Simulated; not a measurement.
# CH₆BOSi radical: a short trajectory

Aim: follow CH₆BOSi radical for 50 steps at constant energy (700 K) and see how far bonds stretch and how energy moves between motion and potential.

Program: an electronic-structure code, Gaussian basis. Level of theory: PBE/6-31G* with D3(BJ) with three-body dispersion. These are calculated values, not measurements.

## 1. Structure used throughout

The geometry comes from an earlier relaxation with PBE0-D4 in a triple-zeta def2 set; it is a stationary point, not always the lowest conformer.

SMILES `C[B]O[SiH3]`, 10 atoms, charge 0, spin multiplicity 2.

Atoms are counted from 1 here; the program's logs count them from 0.

Bond lengths: C1–B2 1.556 Å, C1–H5 1.095 Å, C1–H6 1.095 Å, C1–H7 1.093 Å, B2–O3 1.339 Å, O3–Si4 1.668 Å, Si4–H8 1.481 Å, Si4–H9 1.482 Å, Si4–H10 1.482 Å. Angles: B2–C1–H5 109.3°, B2–C1–H6 112.5°, B2–C1–H7 110.8°, H5–C1–H6 108.8°, H5–C1–H7 105.9°, H6–C1–H7 109.3°, C1–B2–O3 125.4°, B2–O3–Si4 126.2°, O3–Si4–H8 106.0°, O3–Si4–H9 109.9°, O3–Si4–H10 110.0°, H8–Si4–H9 110.3°, H8–Si4–H10 110.3°, H9–Si4–H10 110.3°.

## 2. Dynamics

in.yaml reads:

```yaml
crystal:
  periodic: [false, false, false]
  atoms:
    - {symbol: C, position_ang: [-0.475536, 1.528132, -1.333254]}
    - {symbol: B, position_ang: [-0.314300, 0.635271, -0.069412]}
    - {symbol: O, position_ang: [0.288501, -0.559653, -0.035456]}
    - {symbol: Si, position_ang: [0.484870, -1.526507, 1.309469]}
    - {symbol: H, position_ang: [0.090675, 2.455253, -1.196307]}
    - {symbol: H, position_ang: [-0.124632, 1.032154, -2.244814]}
    - {symbol: H, position_ang: [-1.518117, 1.829688, -1.464349]}
    - {symbol: H, position_ang: [1.211385, -2.729848, 0.843767]}
    - {symbol: H, position_ang: [-0.839230, -1.904815, 1.857638]}
    - {symbol: H, position_ang: [1.279585, -0.810774, 2.335617]}
basis:
  gaussian: {orbitals: "6-31G*"}
magnetization: {spin_polarized: true, initial_magnetization: 1}
hamiltonian: {xc: {name: PBE}, dispersion: d3bjatm}
md: {timestep: 0.5 fs, n_steps: 50, ensemble: nve, temperature: 700, initial_velocities: maxwell_boltzmann, seed: 796}
```

Launch:

```
$ dft run in.yaml --threads 4 --pin off --events-out ev --progress --plain --max-ram 10444MiB
```

The program printed (excerpt; [...] marks lines left out):

```text
Functional definition: PBE
  name "PBE"
  cite "Perdew, Burke & Ernzerhof, Phys. Rev. Lett. 77, 3865 (1996) doi:10.1103/PhysRevLett.77.3865"
  parent pbe
[...]
917 factors; their error is unknown
[...]
mean field -11726.01894756 eV, -430.9232481418 hartree, gradient 1.1e-5 eV, S^2 0.751897; 0 other end points of the search recorded, 0 dependent functions left out
[...]
reference -11726.01898131 eV, -430.9232493819 hartree; 20, 19 occupied and 56, 57 virtual orbitals, 917 factors
md step     0: t =     0.00 fs  T =   700.0 K  F+E_penalty+E_count = -11726.18767857 eV  E_kin = 0.723856 eV  conserved = -11725.46382258 eV  (28 SCF iters)
[...]
md step    12: t =     6.00 fs  T =   559.2 K  F+E_penalty+E_count = -11726.04137335 eV  E_kin = 0.578262 eV  conserved = -11725.46311133 eV  (32 SCF iters, 3 dispersion substeps)
[...]
md step    24: t =    12.00 fs  T =   319.8 K  F+E_penalty+E_count = -11725.79240236 eV  E_kin = 0.330729 eV  conserved = -11725.46167326 eV  (32 SCF iters, 3 dispersion substeps)
[...]
md step    36: t =    18.00 fs  T =   335.8 K  F+E_penalty+E_count = -11725.80818150 eV  E_kin = 0.347254 eV  conserved = -11725.46092789 eV  (28 SCF iters, 3 dispersion substeps)
[...]
md step    48: t =    24.00 fs  T =   391.3 K  F+E_penalty+E_count = -11725.86581091 eV  E_kin = 0.404648 eV  conserved = -11725.46116262 eV  (32 SCF iters, 3 dispersion substeps)
[...]
md step    49: t =    24.50 fs  T =   355.5 K  F+E_penalty+E_count = -11725.82839490 eV  E_kin = 0.367601 eV  conserved = -11725.46079343 eV  (32 SCF iters, 3 dispersion substeps)
[...]
md step    50: t =    25.00 fs  T =   335.3 K  F+E_penalty+E_count = -11725.80744922 eV  E_kin = 0.346692 eV  conserved = -11725.46075679 eV  (29 SCF iters, 3 dispersion substeps)
Total energy: -11725.80748346 eV, -430.9154769793 hartree
Atom 0 at    -0.610756     1.582051    -1.307164 Å, force     0.358497     0.994494     1.258277 eV/Å
Atom 1 at    -0.158529     0.626669    -0.128873 Å, force    -0.057932     0.362242     0.627796 eV/Å
Atom 2 at     0.468116    -0.580245    -0.138655 Å, force    -0.004402    -0.908440     0.695159 eV/Å
Atom 3 at     0.420540    -1.531765     1.355134 Å, force     0.282196    -0.525679     0.214061 eV/Å
Atom 4 at    -0.125958     2.624632    -1.314817 Å, force    -0.619627    -1.210133     0.304395 eV/Å
Atom 5 at    -0.456659     1.155653    -2.267966 Å, force     0.254821    -0.651709    -1.475975 eV/Å
Atom 6 at    -1.703542     1.698917    -1.157934 Å, force     0.115745     0.271586    -0.079694 eV/Å
Atom 7 at     1.097808    -2.983809     1.105015 Å, force    -0.660941     1.576418    -0.076530 eV/Å
Atom 8 at    -1.002862    -1.784060     1.896243 Å, force     0.572197     0.172839    -0.574151 eV/Å
Atom 9 at     1.173108    -0.916561     2.563444 Å, force    -0.240554    -0.081617    -0.893337 eV/Å
Dipole moment:    -0.049292     0.004873    -0.042820 e Å
```

Wall time 81 s (4 threads of Arm Neoverse N1, shared host).

## 3. Frames and traces

One row in 4; energies are counted from the first frame:

```
time (fs)  T (K)  potential (meV)  conserved (meV)  Si4–H8 (Å)
      0.0    700              0.0             0.00       1.481
      2.0    533            175.0             2.74       1.400
      4.0    499            210.4             2.32       1.398
      6.0    559            146.3             0.71       1.476
      8.0    399            313.7             2.38       1.571
     10.0    295            421.1             2.57       1.625
     12.0    320            395.3             2.15       1.616
     14.0    399            312.8             1.96       1.546
     16.0    450            259.6             0.89       1.451
     18.0    336            379.5             2.89       1.393
     20.0    408            304.2             2.24       1.422
     22.0    536            169.7             0.36       1.512
     24.0    391            321.9             2.66       1.597
```

Positions (Å) and forces (eV/Å) at 25.0 fs:

```xyz
10

C    -0.611    1.582   -1.307    0.358    0.994    1.258
B    -0.159    0.627   -0.129   -0.058    0.362    0.628
O     0.468   -0.580   -0.139   -0.004   -0.908    0.695
Si    0.421   -1.532    1.355    0.282   -0.526    0.214
H    -0.126    2.625   -1.315   -0.620   -1.210    0.304
H    -0.457    1.156   -2.268    0.255   -0.652   -1.476
H    -1.704    1.699   -1.158    0.116    0.272   -0.080
H     1.098   -2.984    1.105   -0.661    1.576   -0.077
H    -1.003   -1.784    1.896    0.572    0.173   -0.574
H     1.173   -0.917    2.563   -0.241   -0.082   -0.893
```

## 4. Summary of results

```
                              quantity                          value
                                length             50 steps of 0.5 fs
     temperature, first and last frame                     700, 335 K
              temperature, second half  mean 413 K, from 326 to 536 K
                swing of the potential                        421 meV
largest change of the conserved energy                       3.34 meV
                       range of Si4–H8               1.387 to 1.629 Å
```

What this shows: From 700 K at the start the temperature swings between 295 and 700 K: with 10 atoms it has no steady value yet; starting near a minimum, about half of the kinetic energy flows into the potential. The conserved energy moves by 3.34 meV, 0.8 % of the potential's swing, so the step is short enough for this stretch. Si4–H8 swings most, by 0.24 Å; no bond breaks. A run of 25 fs gives no averages.
